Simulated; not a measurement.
# GdNi3 (R-3m): the equilibrium volume, part 2 of 3

At what volume is GdNi3 (R-3m) free of pressure?

DFT PBEsol, scalar-relativistic, plane waves, PAW.

### 3 Full relaxation (PBEsol, 6×6×6 mesh)

The input, input.yaml:

```yaml
crystal:
  lattice:
    - [2.50328983, 1.44527506, 8.20717638]
    - [-2.50328983, 1.44527506, 8.20717638]
    - [0.0, -2.89055011, 8.20717638]
  atoms:
    - { symbol: Gd, position: [0.0, 0.0, 0.0], spin: 7.66 }
    - { symbol: Gd, position: [0.141, 0.141, 0.141], spin: 7.66 }
    - { symbol: Gd, position: [0.859, 0.859, 0.859], spin: 7.66 }
    - { symbol: Ni, position: [0.582, 0.082, 0.582], spin: -0.14 }
    - { symbol: Ni, position: [0.582, 0.582, 0.082], spin: -0.14 }
    - { symbol: Ni, position: [0.082, 0.582, 0.582], spin: -0.14 }
    - { symbol: Ni, position: [0.418, 0.918, 0.418], spin: -0.14 }
    - { symbol: Ni, position: [0.918, 0.418, 0.418], spin: -0.14 }
    - { symbol: Ni, position: [0.418, 0.418, 0.918], spin: -0.14 }
    - { symbol: Ni, position: [0.333, 0.333, 0.333], spin: -0.18 }
    - { symbol: Ni, position: [0.667, 0.667, 0.667], spin: -0.18 }
    - { symbol: Ni, position: [0.5, 0.5, 0.5] }
basis:
  ecutwfc: 420
kpoints:
  mp_grid: { grid: [6, 6, 6] }
hamiltonian:
  xc: pbesol
scf:
  occupations: { method: gaussian, width: 0.1 }
output:
  forces: true
  stress: true
  eigenvalues: true
  populations: true
  hubbard: { sites: [{ species: Gd, l: f }] }
magnetization:
  spin_polarized: true
relax:
  adjacent_minimum: "off"
  f_tol: 0.05
  max_steps: 80
  cell: { stress_tol: 0.5 }
```

The run is started by

```
$ dft run input.yaml --threads 8 --pin off --max-ram 14336MiB --backend cpu --events-out ev --progress --plain --runs-dir out
```

Output:

```text
Warning: RAYON_NUM_THREADS=8 ignored (pool sized by the plan → 8); use --threads N
basis.fft_grid_basis auto: the FFT boxes are laid along the combinations [[1, 0, -1], [0, 1, -1], [0, 0, 1]] of the cell's own vectors, 5.007, 5.007 and 8.701 Å long. The dense box has 36×36×60 points. Along the cell's own vectors, as sized, it would have 60×60×60, 2.78 times as many. Of the 12 symmetry operations that the crystal satisfies within crystal.symmetry.tolerance (time reversal apart; of a slab, those that keep its plane) the dense box along the cell's own vectors carries 12, and the one as laid loses 8 of those. basis.fft_grid_basis: typed keeps the cell's own vectors: state it where this run's energies or levels are differenced outside the engine with another run's, or held beside a run that keeps those vectors.
Gd: projections on atomic orbitals take those of the free atom [Kr 4d10] 4f7 5s2 5p6 5d1 6s2, of charge +0.00 (hamiltonian.pseudopotentials.projection_atoms); the dataset's partial waves leave at most 2.5e-4 of an orbital's norm unspanned inside its sphere
Engine: dft, aarch64-unknown-linux-gnu
Pseudopotentials: kind: paw
Pseudopotential: Gd, paw, valence charge 18, recommended cutoff 420 eV (normal), Gd.paw
Pseudopotential: Ni, paw, valence charge 18, recommended cutoff 420 eV (normal), Ni.paw
Functional definition: PBEsol
  exchange = pbesol_x
  correlation = pbesol_c
Crystal: 12 atoms, lattice volume = 178.159 Å³
Basis set: ecut = 420 eV, 3513 PW (Γ), FFT grids on a1−a3, a2−a3, a3, exchange–correlation on 72×72×120 points (8 copies of the dense FFT grid, shifted against one another)
Bands: 145, of which v1, the nominal top of the filled ones, is band 108 counted from 1 (107 counted from 0)
Symmetry: 12 space group operations
Space group: R-3m (ITA 166), of the structure as read, at distance tolerance 5.6e-5 Å
Magnetic group: BNS 166.97 (UNI 1327), of the structure as read, at distance tolerance 5.6e-5 Å
k-points: 32 of 216
Non-local potential: Gd, projectors of the file, l = 0: 3, l = 1: 2, l = 2: 2, l = 3: 3
Non-local potential: Ni, projectors of the file, l = 0: 3, l = 1: 2, l = 2: 3, l = 3: 1
PAW form: soft (Blöchl's): semilocal exchange-correlation on the pseudo side does not see the compensation charge
PAW frozen core: Gd, regenerated for the run's functional, and the local potential with it (the file was generated under x = pbe(κ = 0.804, μ = 0.2195149727645171), c = pbe(β = 0.06672455060314922))
PAW frozen core: Ni, regenerated for the run's functional, and the local potential with it (the file was generated under x = pbe(κ = 0.804, μ = 0.2195149727645171), c = pbe(β = 0.06672455060314922))
PAW one-centre angular grid: Gd, 590 points (default); XC on 64 Gauss nodes
PAW one-centre angular grid: Ni, 590 points (default); XC on 64 Gauss nodes
Initial density: superposition of atomic densities (chi_scale 0.1, normalization cell, long waves kept (reshape's long-wave potential 0.13 eV rms))
Starting moments: Σ|m| = 24.18 μB on 11 of 12 sites
Initial wavefunctions: pseudopotential atomic-orbital guess
Functional: x = pbesol(κ = 0.804, μ = 0.12345679012345678), c = pbesol(β = 0.046)
SCF iter   1: F=—  HF=-79943.136740 eV  |F-HF|=—  |Δ(HF+E_count)|=         —  Δρ=1.17e-1 (↑1.17e-1 ↓1.10e-1)  dr2=9.89e1  dr2_m=2.19e-1  M=19.779 μB ∫|m|=22.555 μB  β_m=0.30  ethr=3.10e-3  ⟨swp⟩=5.1  Hψ=27854  notcnv=0  defer=310
Mixer restart at iter 1: flushing history
preconditioner: auto → Kerker (q_TF=auto, 2.817 Å⁻¹)  [metal: Δε(μ)=0.002 eV  Ē_g=7.995 eV  σ=0.100 eV  W_gap=0.01  n_scr=60 (ndim 8)  ℏωp=32.7 eV  f_vac=0.000  D(μ)=20.88/eV (n_scr^D=300)]
spin=Collinear: Kerker preconditioning applied to the charge; magnetization (m = ρ↑ − ρ↓) channel mixes plain (no charge-response kernel on spin).
SCF iter   2: F=—  HF=-79922.968701 eV  |F-HF|=—  |Δ(HF+E_count)|=    2.02e1  Δρ=3.03e-2 (↑2.21e-2 ↓3.03e-2)  dr2=9.80e0  dr2_m=2.39e-1  M=19.711 μB ∫|m|=22.597 μB  β_m=0.29  ethr=3.10e-3  ⟨swp⟩=3.0  Hψ=19631  notcnv=0  defer=1237
SCF iter   3: F=—  HF=-79925.504044 eV  |F-HF|=—  |Δ(HF+E_count)|=    2.54e0  Δρ=2.21e-2 (↑1.51e-2 ↓2.21e-2)  dr2=6.19e0  dr2_m=1.95e-1  M=19.700 μB ∫|m|=22.663 μB  β_m=0.64  ethr=3.10e-3  ⟨swp⟩=2.9  Hψ=14995  notcnv=0  defer=1274
SCF iter   4: F=—  HF=-79932.585220 eV  |F-HF|=—  |Δ(HF+E_count)|=    7.08e0  Δρ=3.46e-2 (↑3.46e-2 ↓3.25e-2)  dr2=6.95e0  dr2_m=6.36e-2  M=20.070 μB ∫|m|=22.729 μB  β_m=0.82  ethr=2.86e-3  ⟨swp⟩=3.0  Hψ=14170  notcnv=0  defer=1273
SCF iter   5: F=—  HF=-79933.323547 eV  |F-HF|=—  |Δ(HF+E_count)|=   7.38e-1  Δρ=1.44e-2 (↑1.27e-2 ↓1.44e-2)  dr2=9.78e-1  dr2_m=8.63e-3  M=20.434 μB ∫|m|=22.643 μB  β_m=0.71  ethr=2.86e-3  ⟨swp⟩=2.6  Hψ=14482  notcnv=0  defer=1256
SCF iter   6: F=—  HF=-79933.209766 eV  |F-HF|=—  |Δ(HF+E_count)|=   1.14e-1  Δρ=1.09e-2 (↑1.09e-2 ↓9.78e-3)  dr2=5.20e-1  dr2_m=6.27e-3  M=20.444 μB ∫|m|=22.663 μB  β_m=0.62  ethr=4.53e-4  ⟨swp⟩=3.0  Hψ=18986  notcnv=0  defer=1231
SCF iter   7: F=—  HF=-79933.144521 eV  |F-HF|=—  |Δ(HF+E_count)|=         —  Δρ=3.31e-3 (↑3.31e-3 ↓2.07e-3)  dr2=5.40e-2  dr2_m=6.65e-3  M=20.443 μB ∫|m|=22.670 μB  β_m=0.62  ethr=2.41e-4  ⟨swp⟩=2.0  Hψ=15836  notcnv=0  defer=1233
Mixer restart at iter 7: flushing history
SCF iter   8: F=—  HF=-79933.129826 eV  |F-HF|=—  |Δ(HF+E_count)|=   1.47e-2  Δρ=2.57e-3 (↑2.19e-3 ↓2.57e-3)  dr2=3.22e-2  dr2_m=1.05e-3  M=20.427 μB ∫|m|=22.703 μB  β_m=0.59  ethr=2.50e-5  ⟨swp⟩=2.5  Hψ=16003  notcnv=0  defer=1235
SCF iter   9: F=—  HF=-79933.125406 eV  |F-HF|=—  |Δ(HF+E_count)|=   4.42e-3  Δρ=1.64e-3 (↑1.64e-3 ↓1.20e-3)  dr2=1.49e-2  dr2_m=5.63e-4  M=20.429 μB ∫|m|=22.705 μB  β_m=0.60  ethr=1.49e-5  ⟨swp⟩=2.0  Hψ=15249  notcnv=0  defer=1237
SCF iter  10: F=—  HF=-79933.124565 eV  |F-HF|=—  |Δ(HF+E_count)|=   8.41e-4  Δρ=1.17e-3 (↑1.17e-3 ↓1.05e-3)  dr2=5.90e-3  dr2_m=2.56e-4  M=20.411 μB ∫|m|=22.728 μB  β_m=0.51  ethr=6.90e-6  ⟨swp⟩=2.0  Hψ=17194  notcnv=0  defer=1238
SCF iter  11: F=—  HF=-79933.123983 eV  |F-HF|=—  |Δ(HF+E_count)|=   5.82e-4  Δρ=7.00e-4 (↑7.00e-4 ↓5.29e-4)  dr2=1.75e-3  dr2_m=1.06e-4  M=20.405 μB ∫|m|=22.736 μB  β_m=0.75  ethr=2.73e-6  ⟨swp⟩=2.0  Hψ=11367  notcnv=0  defer=1238
SCF iter  12: F=—  HF=-79933.125035 eV  |F-HF|=—  |Δ(HF+E_count)|=   1.05e-3  Δρ=8.10e-4 (↑7.17e-4 ↓8.10e-4)  dr2=2.46e-3  dr2_m=9.91e-6  M=20.396 μB ∫|m|=22.740 μB  β_m=0.52  ethr=8.10e-7  ⟨swp⟩=2.1  Hψ=15558  notcnv=0  defer=1239
SCF iter  13: F=—  HF=-79933.124484 eV  |F-HF|=—  |Δ(HF+E_count)|=   5.51e-4  Δρ=1.44e-4 (↑9.83e-5 ↓1.44e-4)  dr2=3.36e-5  dr2_m=1.88e-5  M=20.388 μB ∫|m|=22.749 μB  β_m=0.62  ethr=8.10e-7  ⟨swp⟩=2.0  Hψ=16058  notcnv=0  defer=1237
SCF iter  14: F=—  HF=-79933.124485 eV  |F-HF|=—  |Δ(HF+E_count)|=   1.30e-6  Δρ=1.09e-4 (↑7.98e-5 ↓1.09e-4)  dr2=4.13e-5  dr2_m=2.73e-6  M=20.388 μB ∫|m|=22.750 μB  β_m=0.81  ethr=1.56e-8  ⟨swp⟩=2.0  Hψ=15262  notcnv=0  defer=1237
SCF iter  15: F=—  HF=-79933.124511 eV  |F-HF|=—  |Δ(HF+E_count)|=   2.61e-5  Δρ=6.01e-5 (↑6.01e-5 ↓5.88e-5)  dr2=1.77e-5  dr2_m=7.58e-7  M=20.389 μB ∫|m|=22.751 μB  β_m=0.67  ethr=1.56e-8  ⟨swp⟩=2.0  Hψ=13893  notcnv=0  defer=1237
SCF iter  16: F=—  HF=-79933.124509 eV  |F-HF|=—  |Δ(HF+E_count)|=   2.24e-6  Δρ=3.71e-5 (↑3.71e-5 ↓3.64e-5)  dr2=2.21e-6  dr2_m=1.38e-6  M=20.388 μB ∫|m|=22.753 μB  β_m=0.58  ethr=8.18e-9  ⟨swp⟩=2.0  Hψ=14270  notcnv=0  defer=1237
SCF iter  17: F=—  HF=-79933.124508 eV  |F-HF|=—  |Δ(HF+E_count)|=   4.81e-7  Δρ=2.44e-5 (↑2.44e-5 ↓1.14e-5)  dr2=4.53e-7  dr2_m=4.47e-7  M=20.387 μB ∫|m|=22.754 μB  β_m=0.79  ethr=1.02e-9  ⟨swp⟩=2.0  Hψ=15114  notcnv=0  defer=1237
SCF iter  18: F=—  HF=-79933.124509 eV  |F-HF|=—  |Δ(HF+E_count)|=   4.34e-7  Δρ=1.79e-5 (↑1.79e-5 ↓1.11e-5)  dr2=4.06e-7  dr2_m=2.14e-7  M=20.387 μB ∫|m|=22.755 μB  β_m=0.90  ethr=2.10e-10  ⟨swp⟩=2.0  Hψ=15610  notcnv=0  defer=1237
SCF iter  19: F=—  HF=-79933.124509 eV  |F-HF|=—  |Δ(HF+E_count)|=   1.07e-7  Δρ=1.02e-5 (↑1.02e-5 ↓3.47e-6)  dr2=1.72e-7  dr2_m=4.68e-8  M=20.386 μB ∫|m|=22.756 μB  β_m=0.90  ethr=1.88e-10  ⟨swp⟩=2.0  Hψ=13707  notcnv=0  defer=1237
SCF iter  20: F=—  HF=-79933.124509 eV  |F-HF|=—  |Δ(HF+E_count)|=   2.23e-8  Δρ=3.79e-6 (↑3.79e-6 ↓2.86e-6)  dr2=4.96e-8  dr2_m=7.23e-9  M=20.386 μB ∫|m|=22.756 μB  β_m=0.75  ethr=7.96e-11  ⟨swp⟩=2.0  Hψ=13812  notcnv=0  defer=1237
SCF iter  21: F=—  HF=-79933.124509 eV  |F-HF|=—  |Δ(HF+E_count)|=   2.81e-8  Δρ=2.70e-6 (↑2.43e-6 ↓2.70e-6)  dr2=3.17e-8  dr2_m=6.93e-10  M=20.386 μB ∫|m|=22.756 μB  β_m=0.81  ethr=2.30e-11  ⟨swp⟩=2.0  Hψ=15749  notcnv=0  defer=1237
SCF iter  22: F=-79933.124509 eV  HF=-79933.124509 eV  |F-HF|=3.31e-8  |Δ(HF+E_count)|=   6.30e-9  Δρ=2.84e-6 (↑2.84e-6 ↓2.32e-6)  dr2=3.76e-8  dr2_m=9.67e-10  M=20.386 μB ∫|m|=22.756 μB  ethr=1.47e-11  ⟨swp⟩=9.4  Hψ=39691  notcnv=0
SCF 1 converged in 22 iterations: F = -79933.124509 eV  dr2 = 3.76e-8
relax step   1: F+E_penalty+E_count = -79933.12450875 eV  Δ(F+E_penalty+E_count) = +0.000e0 eV  max|allowed force component| = 4.053e-1 eV/Å  Δτ_max = 0.0000 Å  P = -8.547 GPa  Ω = 178.159 Å³  (22 SCF iters, dr2 threshold 1.00e-7 eV, accepted)
[... 25 lines left out ...]
relax step   2: F+E_penalty+E_count = -79933.41905475 eV  Δ(F+E_penalty+E_count) = -2.945e-1 eV  max|allowed force component| = 5.998e-1 eV/Å  Δτ_max = 0.1219 Å  P = -0.396 GPa  Ω = 167.423 Å³  energy of the carried Pulay correction = +3.091e-3 eV  (16 SCF iters, dr2 threshold 1.20e-6 eV, accepted)
[... 21 lines left out ...]
relax step   3: F+E_penalty+E_count = -79933.45357198 eV  Δ(F+E_penalty+E_count) = -3.452e-2 eV  max|allowed force component| = 3.001e-1 eV/Å  Δτ_max = 0.1129 Å  P = +0.978 GPa  Ω = 165.548 Å³  energy of the carried Pulay correction = +3.650e-3 eV  (15 SCF iters, dr2 threshold 1.20e-6 eV, accepted)
[... 20 lines left out ...]
relax step   4: F+E_penalty+E_count = -79933.47235941 eV  Δ(F+E_penalty+E_count) = -1.879e-2 eV  max|allowed force component| = 2.919e-2 eV/Å  Δτ_max = 0.0384 Å  P = -0.163 GPa  Ω = 166.964 Å³  energy of the carried Pulay correction = +3.227e-3 eV  (14 SCF iters, dr2 threshold 1.20e-6 eV, accepted)
[... 17 lines left out ...]
relax step   5: F+E_penalty+E_count = -79933.46891356 eV  Δ(F+E_penalty+E_count) = +3.446e-3 eV  max|allowed force component| = 2.902e-2 eV/Å  Δτ_max = 0.0000 Å  P = -0.152 GPa  Ω = 166.964 Å³  stress off target by 2.27e-1 GPa  SCF on the basis re-selected at this cell (its energy is not comparable with the rows above)  (12 SCF iters)
basis re-selected at this cell: Δ(F+E_penalty+E_count) = +3.446e-3 eV, ΔP = +0.011 GPa vs the last step (what re-selecting the basis moved, of the pressure what is left beyond the Pulay correction that the steps carried, after the strain that the cell walked since its last selection, with what the two solves' SCF thresholds leave and, on support functions, any second-order correction that the steps lacked; it is no measure of the basis error at this ecutwfc). This SCF's stress stands 2.27e-1 GPa from its target on what of the cell is left free (relax.cell.stress_tol is 5.00e-1 GPa) and its largest allowed force component is 2.90e-2 eV/Å (relax.f_tol is 5.00e-2 eV/Å): within both
SCF converged after 12 iterations
Magnetization: 20.5670 μB (118.2835 up, 97.7165 down)
Absolute magnetization: 22.4224 μB (∫|ρ↑−ρ↓|, with the PAW one-centre terms)
Spin contamination: 0.7627 ħ² per cell (⟨S²⟩ above its minimum at these occupations)
Per-site moments (μB) at R_I (Å): [(6.9463286544554315, 1.166866898498699), (6.940473212095111, 1.1594049302231435), (6.940473212095111, 1.1594049302231444), (-0.09759744893789125, 0.997784369919351), (-0.097597448937891, 0.997784369919351), (-0.09759744893789127, 0.997784369919351), (-0.09759744893789062, 0.9977843699193508), (-0.0975974489378912, 0.9977843699193508), (-0.09759744893789077, 0.9977843699193517), (-0.13264988724845136, 0.9977843699193508), (-0.1326498872484519, 0.997784369919351), (-0.05385907743093106, 1.025187077213893)]
Free energy (F): -79933.468914 eV
Harris-Foulkes:  -79933.468914 eV  (|F-HF|=9.90e-10)
Internal energy: -79933.399445 eV  (E = F + TS)
E sigma→0 (E₀):  -79933.434180 eV
Entropy (-TS):   -0.069468 eV (-5.789 meV/atom)
Fermi energy:    17.897803 eV
--- Per-component energies (eV) ---
  E_band       = -2319.521608
  E_kinetic    = 3782.849637
  E_local      = -39225.208125  (includes V_loc(G=0)·N_el)
  E_nonlocal   = 6603.714001
  E_hartree    = 16655.545304
  E_xc         = -1464.431538
  E_vxc        = -1753.442071  (∫ρ·V_xc dr)
  E_paw        = -33399.475935  (= ΣΔE_a)
  E_vpaw       = -5038.524480  (= ΣTr[D̂ρ^β])
  E_aug_tail   = 0.004574  (compensation charges beyond the density's cutoff)
  E_ewald      = -32890.156475
  E_core_change = 3.759112  (= ΣΔE_core)
  E_smearing   = -0.069468  (= −TS)
  E_closure    = 0.000000  (closes the sum)
  Σ components = -79933.468914   (vs F -79933.468914, Δ=0.00e0)
--- Forces (eV/Å), atoms counted from 1 ---
  atom   1  Gd    -0.00000000     0.00000000    -0.00000000
  atom   2  Gd    -0.00000000    -0.00000000    -0.01575523
  atom   3  Gd     0.00000000     0.00000000     0.01575523
  atom   4  Ni    -0.00686808     0.00396529    -0.02902170
  atom   5  Ni     0.00000000    -0.00793057    -0.02902170
  atom   6  Ni     0.00686808     0.00396529    -0.02902170
  atom   7  Ni     0.00686808    -0.00396529     0.02902170
  atom   8  Ni    -0.00686808    -0.00396529     0.02902170
  atom   9  Ni    -0.00000000     0.00793057     0.02902170
  atom  10  Ni     0.00000000    -0.00000000    -0.00956031
  atom  11  Ni    -0.00000000     0.00000000     0.00956031
  atom  12  Ni    -0.00000000    -0.00000000    -0.00000000
  max |Σ_I F_I| component: 2.43e-17 eV/Å
--- Stress (GPa, compression-positive) ---
       -0.114513      -0.000000      -0.000000
       -0.000000      -0.114513      -0.000000
        0.000000      -0.000000      -0.226621
  P = ⅓ Tr σ = -0.1519 GPa (-1.519 kbar)
--- Band table (eV; the first three rows and the last of 64) ---
  k-point 0 ↑: bands = ["-84.7950", "-84.7822", "-84.7787", "-84.7609", "-84.7609", "-84.7609", "-84.7609", "-84.5616", "-84.5597", "-45.4710", "-45.4638", "-45.3900", "-45.3609", "-45.3609", "-45.3512", "-45.3512", "-45.3361", "-45.3284", "-45.3284", "-45.3212", "-45.3128", "-45.3128", "-45.2829", "-45.2829", "-45.2493", "-45.2493", "-45.2446", "-45.2446", "-45.2439", "-45.2439", "-45.2128", "-45.1830", "-45.0521", "-45.0521", "-45.0399", "-45.0399", "-26.5015", "-26.3951", "-26.3185", "-4.3376", "-4.3376", "-4.2386", "-4.0538", "-3.8765", "-3.8765", "-3.6747", "-3.6705", "-3.6705", "10.0230", "12.2155", "12.8214", "13.7695", "13.7885", "13.7885", "13.8190", "13.8190", "13.8885", "13.8919", "13.9744", "13.9744", "13.9826", "13.9942", "14.0396", "14.0396", "14.0649", "14.0652", "14.0652", "14.0658", "14.0902", "14.0902", "14.0990", "14.1099", "14.1317", "14.3330", "14.4038", "14.4038", "14.5067", "14.5067", "14.5379", "14.8794", "14.9556", "14.9556", "15.0428", "15.2078", "15.2078", "15.4887", "15.4887", "15.6300", "15.6607", "15.6607", "15.8755", "15.8755", "16.1886", "16.1886", "16.2306", "16.2306", "16.3142", "16.5492", "16.5981", "16.5981", "16.6350", "16.7977", "16.7977", "16.9227", "16.9227", "16.9751", "16.9946", "17.1103", "17.1103", "17.2253", "17.2253", "17.2939", "17.2939", "17.6918", "17.6918", "17.8330", "18.0581", "18.0582", "18.3372", "18.3372", "18.4029", "18.5198", "18.5198", "18.8030", "18.8030", "19.0361", "19.2681", "19.2681", "19.7728", "19.7728", "19.9728", "23.1764", "23.2710", "23.2710", "24.1996", "25.3377", "25.3377", "25.4188", "25.8141", "25.8141", "25.8249", "25.8249", "26.0174", "26.6797", "26.6797"]
[... 3 lines left out ...]
--- Relaxed structure (4 steps of the walk, 4 accepted, 1 SCFs on fresh bases) ---
  F+E_penalty+E_count = -79933.46891356 eV   max|allowed force component| = 2.902e-2 eV/Å   (the final SCF, on the basis selected at the relaxed cell)
  cell:  # Å, volume = 166.9638 Å³
    - [2.449770721795504, 1.4143757873124303, 8.03120763834523]
    - [-2.449770721795504, 1.4143757873124303, 8.03120763834523]
    - [-1.4487125966260344e-33, -2.828751569732064, 8.0312076392069]
  atoms:
    - { symbol: Gd, position: [4.8265310079729117e-20, 6.99208563072584e-20, 4.033883012266741e-20] }
    - { symbol: Gd, position: [0.13907537944748885, 0.13907537944748885, 0.13907537944748888] }
    - { symbol: Gd, position: [0.860924620552511, 0.860924620552511, 0.8609246205525111] }
    - { symbol: Ni, position: [0.5820476764980849, 0.08156584367626513, 0.5820476764980849] }
    - { symbol: Ni, position: [0.5820476764980849, 0.5820476764980849, 0.08156584367626524] }
    - { symbol: Ni, position: [0.08156584367626513, 0.5820476764980849, 0.5820476764980849] }
    - { symbol: Ni, position: [0.41795232350191514, 0.9184341563237348, 0.41795232350191525] }
    - { symbol: Ni, position: [0.9184341563237348, 0.41795232350191514, 0.41795232350191525] }
    - { symbol: Ni, position: [0.41795232350191514, 0.41795232350191514, 0.9184341563237348] }
    - { symbol: Ni, position: [0.33293029612237357, 0.33293029612237357, 0.3329302961223736] }
    - { symbol: Ni, position: [0.6670697038776265, 0.6670697038776265, 0.6670697038776267] }
    - { symbol: Ni, position: [0.5, 0.5, 0.5] }
--- Löwdin populations: 12 sites ---
  site symbol       q [e]    m [muB]
     0     Gd     18.2487     7.1584
     1     Gd     18.3010     7.1540
     2     Gd     18.3010     7.1540
     3     Ni     17.7148    -0.1014
     4     Ni     17.7148    -0.1014
     5     Ni     17.7148    -0.1014
     6     Ni     17.7148    -0.1014
     7     Ni     17.7148    -0.1014
     8     Ni     17.7148    -0.1014
     9     Ni     17.7378    -0.1360
    10     Ni     17.7378    -0.1360
    11     Ni     17.6671    -0.0594
  spilling = 0.007953 (of n_electrons = 216.000000)
--- Occupation matrices: 3 shells (Löwdin-built; ε = 2.00e-2, provisional) ---
  Gd0 f_4F: site group D3d (-3m)
  Gd0 f_4F up     Tr n = 6.9918  λ = 0.998 0.999 0.999 0.999 0.999 0.999 0.999  [7× z3 0.14 Eu(0.57)]
  Gd0 f_4F dn     Tr n = 0.1374  λ = 0.012 0.017 0.017 0.018 0.020 0.020 0.033  [7× z3 0.14 Eu(0.57)]
  Gd1 f_4F: site group C3v (3m)
  Gd1 f_4F up     Tr n = 6.9875  λ = 0.998 0.998 0.998 0.998 0.998 0.999 0.999  [7× z3 0.14 E(0.57)]
  Gd1 f_4F dn     Tr n = 0.1521  λ = 0.013 0.021 0.021 0.023 0.023 0.026 0.026  [7× z3 0.14 E(0.57)]
  Gd2 f_4F: site group C3v (3m)
  Gd2 f_4F up     Tr n = 6.9875  λ = 0.998 0.998 0.998 0.998 0.998 0.999 0.999  [7× z3 0.14 E(0.57)]
  Gd2 f_4F dn     Tr n = 0.1521  λ = 0.013 0.021 0.021 0.023 0.023 0.026 0.026  [7× z3 0.14 E(0.57)]
  Tr n, λ and their labels are of the run-group-symmetrised matrices; stabiliser: 12 of 24 elements of G0×{1,Θ} (closed), max defect 3.8e-15 at τ = 4.2e-3
```

It took 2.4 min on 8 threads of Arm Neoverse V2, shared host; peak memory 2.2 GiB.

Relaxation path:

| step | energy from step 1 (meV/atom) | largest force component (eV/Å) | pressure (GPa) | volume (Å³/atom) |
| --- | --- | --- | --- | --- |
| 1 | 0.0 | 0.405 | -8.55 | 14.847 |
| 2 | -24.5 | 0.600 | -0.40 | 13.952 |
| 3 | -27.4 | 0.300 | 0.98 | 13.796 |
| 4 | -29.0 | 0.029 | -0.16 | 13.914 |
| 5 | -28.7 | 0.029 | -0.15 | 13.914 |

Step 1 is the start. Step 5 repeats the geometry before it on a plane-wave basis chosen anew for the final cell, which shifts the energy by +0.3 meV/atom. The run keeps the 12 symmetry operations that it found, so it can't reach a distortion that breaks them.

Result: volume 13.914 Å³/atom, pressure -0.15 GPa, a metal on this mesh, spin moments in the atoms' spheres Gd 6.95, 6.94; Ni -0.10, -0.13, -0.05 μB.

[end of part 2 of 3]
